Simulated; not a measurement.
# Al3Ru2: tests of the settings

The task, for Al3Ru2: see how the ratio of density to wavefunction cutoff moves the results, then make a cell with atoms moved and axes strained at random.

Method: DFT r2SCAN, scalar-relativistic, plane waves, PAW.

1 further run of the same task is left out (set aside as unsound or not needed). Runs told in other sessions of the task aren't counted.

### Step 1. The structure to begin with

The structure is tetragonal, space group I4/mmm (No. 139). The conventional cell has a = 3.078 Å, b = 3.078 Å, c = 14.286 Å, α = 90.00°, β = 90.00°, γ = 90.00°. Around Al (site symmetry 4/mmm) lie 8 Ru at 2.65 Å and 2 Al at 2.77 Å. Al (site symmetry 4mm) has 5 Ru at 2.51 to 2.86 Å and 5 Al at 2.70 to 2.77 Å in its first shell of neighbours. Ru (site symmetry 4mm) is surrounded by 9 Al at 2.51 to 2.86 Å.

As a file:

```
Al Ru
1.0
    -1.53890    1.53890    7.14310
     1.53890   -1.53890    7.14310
     1.53890    1.53890   -7.14310
Al Ru
3 2
Direct
  0.00000 0.00000 0.00000
  0.80618 0.80618 0.00000
  0.19382 0.19382 0.00000
  0.60587 0.60587 0.00000
  0.39413 0.39413 0.00000
```

Source of the structure: the Materials Project (structure only). It is taken as it stands there.

### Step 2. The base input

File input.yaml:

```yaml
crystal:
  lattice:
    - [-1.538900875, 1.538900875, 7.14310203]
    - [1.538900875, -1.538900875, 7.14310203]
    - [1.538900875, 1.538900875, -7.14310203]
  atoms:
    - { symbol: Al, position: [0.0, 0.0, 0.0] }
    - { symbol: Al, position: [0.80618462, 0.80618462, 0.0] }
    - { symbol: Al, position: [0.19381538, 0.19381538, 0.0] }
    - { symbol: Ru, position: [0.60586857, 0.60586857, 0.0] }
    - { symbol: Ru, position: [0.39413143, 0.39413143, 0.0] }
basis:
  ecutwfc: 500
kpoints:
  mp_grid: { grid: [16, 16, 16] }
hamiltonian:
  xc: r2scan
scf:
  occupations: { method: gaussian, width: 0.1 }
output:
  forces: true
  stress: true
  eigenvalues: true
  populations: true
```

Its results, from an earlier run: -2681.2966 eV/atom at zero smearing, pressure -0.22 GPa, largest force 0.009 eV/Å, no gap on the mesh, in 7 SCF cycles and 41 s.

### Step 3. Ratio of density to wavefunction cutoff: 2

input.yaml: that of step 2 with these lines changed.

```diff
@@ -13,2 +13,3 @@
   ecutwfc: 500
+  ecutrho_ratio: 2
 kpoints:
@@ -23,2 +24 @@
   eigenvalues: true
-  populations: true
```

Run with:

```sh
$ dft run input.yaml --threads 1 --pin off --max-ram 2560MiB --backend cpu --events-out ev --progress --plain --runs-dir out
```

Standard output, shortened:

```text
Warning: basis.ecutrho_ratio = 2 (ecutrho = 1000 eV) is below the records' recommended 2000 eV
settings of this run that can trade accuracy for cost: basis.ecutrho_ratio < 4. Do not mix this run's numbers with those of runs without the same settings; the input reference describes each key
Warning: RAYON_NUM_THREADS=1 ignored (pool sized by the plan → 1); use --threads N
[...]
Pseudopotentials: kind: paw
Pseudopotential: Al, paw, valence charge 3, recommended cutoff 500 eV (meta_gga), Al.paw
Pseudopotential: Ru, paw, valence charge 16, recommended cutoff 500 eV (meta_gga), Ru.paw
Functional definition: r2SCAN
[...]
Crystal: 5 atoms, lattice volume = 67.666 Å³
Basis set: ecut = 500 eV, 1735 PW (Γ), FFT grids on a1+a3, a2+a3, a3, exchange–correlation on 80×80×192 points (64 copies of the dense FFT grid, shifted against one another)
Bands: 26, of which v1, the nominal top of the filled ones, is band 21 counted from 1 (20 counted from 0)
Symmetry: 16 space group operations
Space group: I4/mmm (ITA 139), of the structure as read, at distance tolerance 4.1e-5 Å
k-points: 349 of 4096
[...]
SCF iter   1: F=—  HF=-13406.446597 eV  |F-HF|=—  |Δ(HF+E_count)|=         —  Δρ=8.23e-3  dr2=5.31e-2  dr2_τ=6.14e-2  ethr=1.77e-3  ⟨swp⟩=6.6  Hψ=43045  notcnv=0
[...]
SCF iter   7: F=-13406.484507 eV  HF=-13406.484507 eV  |F-HF|=3.65e-9  |Δ(HF+E_count)|=   8.78e-8  Δρ=4.59e-6  dr2=1.29e-8  dr2_τ=1.03e-10  ethr=2.44e-10  ⟨swp⟩=8.5  Hψ=41947  notcnv=0
[...]
SCF converged after 7 iterations
Free energy (F): -13406.484507 eV
[...]
E sigma→0 (E₀):  -13406.481669 eV
Entropy (-TS):   -0.005676 eV (-1.135 meV/atom)
Fermi energy:    14.640819 eV
[...]
--- Forces (eV/Å), atoms counted from 1 ---
  atom   1  Al    -0.00000000     0.00000000     0.00000000
  atom   2  Al     0.00000000    -0.00000000     0.00578294
  atom   3  Al     0.00000000    -0.00000000    -0.00578294
  atom   4  Ru     0.00000000    -0.00000000     0.00956785
  atom   5  Ru     0.00000000    -0.00000000    -0.00956785
[...]
--- Stress (GPa, compression-positive) ---
       -0.186876       0.000000       0.000000
        0.000000      -0.186876      -0.000000
        0.000000      -0.000000      -0.328318
  P = ⅓ Tr σ = -0.2340 GPa (-2.340 kbar)
--- Band table (eV; the first three rows and the last of 349) ---
  k-point 0: bands = ["-59.3591", "-59.3516", "-28.6560", "-28.5797", "-28.5797", "-28.5710", "-28.5710", "-28.5541", "3.7538", "6.8687", "7.1053", "10.8182", "11.1271", "11.4087", "13.1088", "13.1698", "13.1698", "13.7055", "13.7055", "14.3365", "14.4773", "18.2972", "19.6316", [...]
settings of this run that can trade accuracy for cost: basis.ecutrho_ratio < 4. Do not mix this run's numbers with those of runs without the same settings; the input reference describes each key
```

Run time: 42 s. Hardware: 1 thread of Intel Xeon 6975P-C (Granite Rapids), shared host; peak memory 0.96 GiB.

Read-out: -2681.2963 eV/atom at zero smearing, pressure -0.23 GPa, largest force 0.010 eV/Å and no gap on the mesh. The log warns that the cutoff lies under the recommended one.

### Step 4. Ratio of density to wavefunction cutoff: 3

input.yaml: that of step 3 with these lines changed.

```diff
@@ -13,3 +13,3 @@
   ecutwfc: 500
-  ecutrho_ratio: 2
+  ecutrho_ratio: 3
 kpoints:
```

Run with:

```sh
$ dft run input.yaml --threads 1 --pin off --max-ram 2560MiB --backend cpu --events-out ev --progress --plain --runs-dir out
```

Standard output, shortened:

```text
Warning: basis.ecutrho_ratio = 3 (ecutrho = 1500 eV) is below the records' recommended 2000 eV
settings of this run that can trade accuracy for cost: basis.ecutrho_ratio < 4. Do not mix this run's numbers with those of runs without the same settings; the input reference describes each key
Warning: RAYON_NUM_THREADS=1 ignored (pool sized by the plan → 1); use --threads N
[...]
Pseudopotentials: kind: paw
Pseudopotential: Al, paw, valence charge 3, recommended cutoff 500 eV (meta_gga), Al.paw
Pseudopotential: Ru, paw, valence charge 16, recommended cutoff 500 eV (meta_gga), Ru.paw
Functional definition: r2SCAN
[...]
Crystal: 5 atoms, lattice volume = 67.666 Å³
Basis set: ecut = 500 eV, 1735 PW (Γ), FFT grids on a1+a3, a2+a3, a3, exchange–correlation on 96×96×216 points (64 copies of the dense FFT grid, shifted against one another)
Bands: 26, of which v1, the nominal top of the filled ones, is band 21 counted from 1 (20 counted from 0)
[...]
SCF converged after 7 iterations
Free energy (F): -13406.485998 eV
[...]
E sigma→0 (E₀):  -13406.483161 eV
Entropy (-TS):   -0.005676 eV (-1.135 meV/atom)
Fermi energy:    14.640757 eV
[...]
--- Forces (eV/Å), atoms counted from 1 ---
  atom   1  Al     0.00000000    -0.00000000     0.00000000
  atom   2  Al    -0.00000000    -0.00000000     0.00554750
  atom   3  Al     0.00000000    -0.00000000    -0.00554750
  atom   4  Ru     0.00000000     0.00000000     0.00882124
  atom   5  Ru     0.00000000     0.00000000    -0.00882124
[...]
--- Stress (GPa, compression-positive) ---
       -0.169406      -0.000000       0.000000
       -0.000000      -0.169406       0.000000
        0.000000       0.000000      -0.309450
  P = ⅓ Tr σ = -0.2161 GPa (-2.161 kbar)
--- Band table (eV; the first three rows and the last of 349) ---
[... band rows left out ...]
[...]
settings of this run that can trade accuracy for cost: basis.ecutrho_ratio < 4. Do not mix this run's numbers with those of runs without the same settings; the input reference describes each key
```

It took 51 s on 1 thread of Intel Xeon 6975P-C (Granite Rapids), shared host; peak memory 0.98 GiB.

This run gives -2681.2966 eV/atom at zero smearing, pressure -0.22 GPa, largest force 0.009 eV/Å and no gap on the mesh. The log warns that the cutoff lies under the recommended one.

### Step 5. Ratio of density to wavefunction cutoff set to 9

input.yaml: that of step 4 with these lines changed.

```diff
@@ -13,3 +13,3 @@
   ecutwfc: 500
-  ecutrho_ratio: 3
+  ecutrho_ratio: 9
 kpoints:
```

Run with:

```sh
$ dft run input.yaml --threads 1 --pin off --max-ram 2560MiB --backend cpu --events-out ev --progress --plain --runs-dir out
```

Standard output, shortened:

```text
Warning: RAYON_NUM_THREADS=1 ignored (pool sized by the plan → 1); use --threads N
[...]
Pseudopotentials: kind: paw
Pseudopotential: Al, paw, valence charge 3, recommended cutoff 500 eV (meta_gga), Al.paw
Pseudopotential: Ru, paw, valence charge 16, recommended cutoff 500 eV (meta_gga), Ru.paw
Functional definition: r2SCAN
[...]
Crystal: 5 atoms, lattice volume = 67.666 Å³
Basis set: ecut = 500 eV, 1735 PW (Γ), FFT grids on a1+a3, a2+a3, a3, exchange–correlation on 144×144×360 points (64 copies of the dense FFT grid, shifted against one another)
Bands: 26, of which v1, the nominal top of the filled ones, is band 21 counted from 1 (20 counted from 0)
Symmetry: 16 space group operations
Space group: I4/mmm (ITA 139), of the structure as read, at distance tolerance 4.1e-5 Å
k-points: 349 of 4096
[...]
SCF iter   1: F=—  HF=-13406.448688 eV  |F-HF|=—  |Δ(HF+E_count)|=         —  Δρ=8.27e-3  dr2=5.29e-2  dr2_τ=6.14e-2  ethr=1.77e-3  ⟨swp⟩=6.6  Hψ=43110  notcnv=0
[...]
SCF iter   7: F=-13406.485977 eV  HF=-13406.485977 eV  |F-HF|=3.31e-9  |Δ(HF+E_count)|=   9.26e-8  Δρ=4.62e-6  dr2=1.27e-8  dr2_τ=4.84e-10  ethr=2.44e-10  ⟨swp⟩=8.5  Hψ=41684  notcnv=0
[...]
SCF converged after 7 iterations
Free energy (F): -13406.485977 eV
[...]
E sigma→0 (E₀):  -13406.483139 eV
Entropy (-TS):   -0.005676 eV (-1.135 meV/atom)
Fermi energy:    14.640752 eV
[...]
--- Forces (eV/Å), atoms counted from 1 ---
  atom   1  Al    -0.00000000     0.00000000     0.00000000
  atom   2  Al     0.00000000     0.00000000     0.00555896
  atom   3  Al     0.00000000     0.00000000    -0.00555896
  atom   4  Ru     0.00000000    -0.00000000     0.00881766
  atom   5  Ru     0.00000000    -0.00000000    -0.00881766
[...]
--- Stress (GPa, compression-positive) ---
       -0.169805       0.000000       0.000000
        0.000000      -0.169805       0.000000
        0.000000       0.000000      -0.309761
  P = ⅓ Tr σ = -0.2165 GPa (-2.165 kbar)
--- Band table (eV; the first three rows and the last of 349) ---
[... band rows left out ...]
[...]
```

Run time: 33 s. Hardware: 1 thread of Intel Xeon 6975P-C (Granite Rapids), shared host; peak memory 1.4 GiB.

This run gives -2681.2966 eV/atom at zero smearing, pressure -0.22 GPa, largest force 0.009 eV/Å and no gap on the mesh.

### Step 6. The sweep of the ratio of density to wavefunction cutoff side by side

Energies are per atom, extrapolated to zero smearing, and count from the run at 9. Pressure is positive in compression.

| ratio | ΔE (meV/atom) | pressure (GPa) | largest change of a force component (eV/Å) | SCF cycles | CPU time |
| --- | --- | --- | --- | --- | --- |
| 2 | 0.29 | -0.23 | 0.001 | 7 | 42 s |
| 3 | 0.00 | -0.22 | 0.000 | 7 | 52 s |
| 9 | 0.00 | -0.22 | 0.000 | 7 | 34 s |

The times were taken beside other jobs on the same host; read them as orders of magnitude.

### Step 7. Atoms moved at random, cell strained

File input.yaml:

```yaml
crystal:
  lattice:
    - [-1.5846213069, 1.58737526, 7.0880715461]
    - [1.5142696885, -1.4235815344, 7.0376275691]
    - [1.6072217161, 1.4461819435, -7.0527840329]
  atoms:
    - { symbol: Al, position: [-0.0326538363, 0.0178433993, -0.0249130608] }
    - { symbol: Al, position: [0.863806222, 0.7529634263, 0.0016917134] }
    - { symbol: Al, position: [0.2031287585, 0.1825306051, 0.0003583631] }
    - { symbol: Ru, position: [0.6469758986, 0.5900457088, 0.0291984464] }
    - { symbol: Ru, position: [0.3592498203, 0.3750955108, -0.0424644107] }
basis:
  ecutwfc: 500
kpoints:
  mp_grid: { grid: [10, 10, 12] }
hamiltonian:
  xc: r2scan
scf:
  occupations: { method: gaussian, width: 0.1 }
output:
  forces: true
  stress: true
  eigenvalues: true
```

Run with:

```sh
$ dft run input.yaml --threads 1 --pin off --max-ram 2560MiB --backend cpu --events-out ev --progress --plain --runs-dir out
```

Standard output, shortened:

```text
Warning: RAYON_NUM_THREADS=1 ignored (pool sized by the plan → 1); use --threads N
[...]
Pseudopotentials: kind: paw
Pseudopotential: Al, paw, valence charge 3, recommended cutoff 500 eV (meta_gga), Al.paw
Pseudopotential: Ru, paw, valence charge 16, recommended cutoff 500 eV (meta_gga), Ru.paw
Functional definition: r2SCAN
[...]
Crystal: 5 atoms, lattice volume = 66.865 Å³
Basis set: ecut = 500 eV, 1711 PW (Γ), FFT grids on a1+a3, a2+a3, −a2, exchange–correlation on 96×96×216 points (64 copies of the dense FFT grid, shifted against one another)
Bands: 26, of which v1, the nominal top of the filled ones, is band 21 counted from 1 (20 counted from 0)
Symmetry: 1 space group operations
Space group: P1 (ITA 1), of the structure as read, at distance tolerance 4.1e-5 Å
k-points: 604 of 1200 (time reversal used)
[...]
SCF iter   1: F=—  HF=-13405.697337 eV  |F-HF|=—  |Δ(HF+E_count)|=         —  Δρ=8.21e-3  dr2=4.80e-2  dr2_τ=7.06e-2  ethr=1.77e-3  ⟨swp⟩=6.5  Hψ=74416  notcnv=0
[...]
SCF iter   8: F=-13405.743683 eV  HF=-13405.743683 eV  |F-HF|=7.75e-8  |Δ(HF+E_count)|=   9.80e-8  Δρ=6.56e-6  dr2=9.07e-8  dr2_τ=2.41e-9  ethr=2.44e-10  ⟨swp⟩=7.6  Hψ=75115  notcnv=0
[...]
SCF converged after 8 iterations
Free energy (F): -13405.743683 eV
[...]
E sigma→0 (E₀):  -13405.740671 eV
Entropy (-TS):   -0.006023 eV (-1.205 meV/atom)
Fermi energy:    14.859963 eV
[...]
--- Forces (eV/Å), atoms counted from 1 ---
  atom   1  Al    -0.79367164     1.31688534    -1.67666701
  atom   2  Al     1.84287370    -2.47720946    -1.08175999
  atom   3  Al    -0.50499248     0.80866734     0.39423858
  atom   4  Ru     0.48779619    -1.63212542     0.58052014
  atom   5  Ru    -1.03200423     1.98378397     1.78375894
[...]
--- Stress (GPa, compression-positive) ---
        4.584349      -5.617942       0.681344
       -5.617942       8.373204       0.980241
        0.681343       0.980241       9.467422
  P = ⅓ Tr σ = 7.4750 GPa (74.750 kbar)
--- Band table (eV; the first three rows and the last of 604) ---
[... band rows left out ...]
[...]
```

It took 95 s on 1 thread of Intel Xeon 6975P-C (Granite Rapids), shared host; peak memory 1.3 GiB.

The change: all atoms moved at random (spread 0.1 Å), cell strained at random (1 %), on a 10×10×12 mesh.

Result: -2681.1481 eV/atom at zero smearing, pressure 7.47 GPa, largest force 3.272 eV/Å and no gap on the mesh.

### Step 8. Outcome

| quantity | value |
| --- | --- |
| ratio of density to wavefunction cutoff: within 10 and 1 meV/atom of 9 from | 2; 2 |
| displaced cell | pressure 7.5 GPa, no gap on the mesh |

**Reading.** Over the range tried, the ratio of density to wavefunction cutoff moves the energy by 0.29 meV/atom at most. 
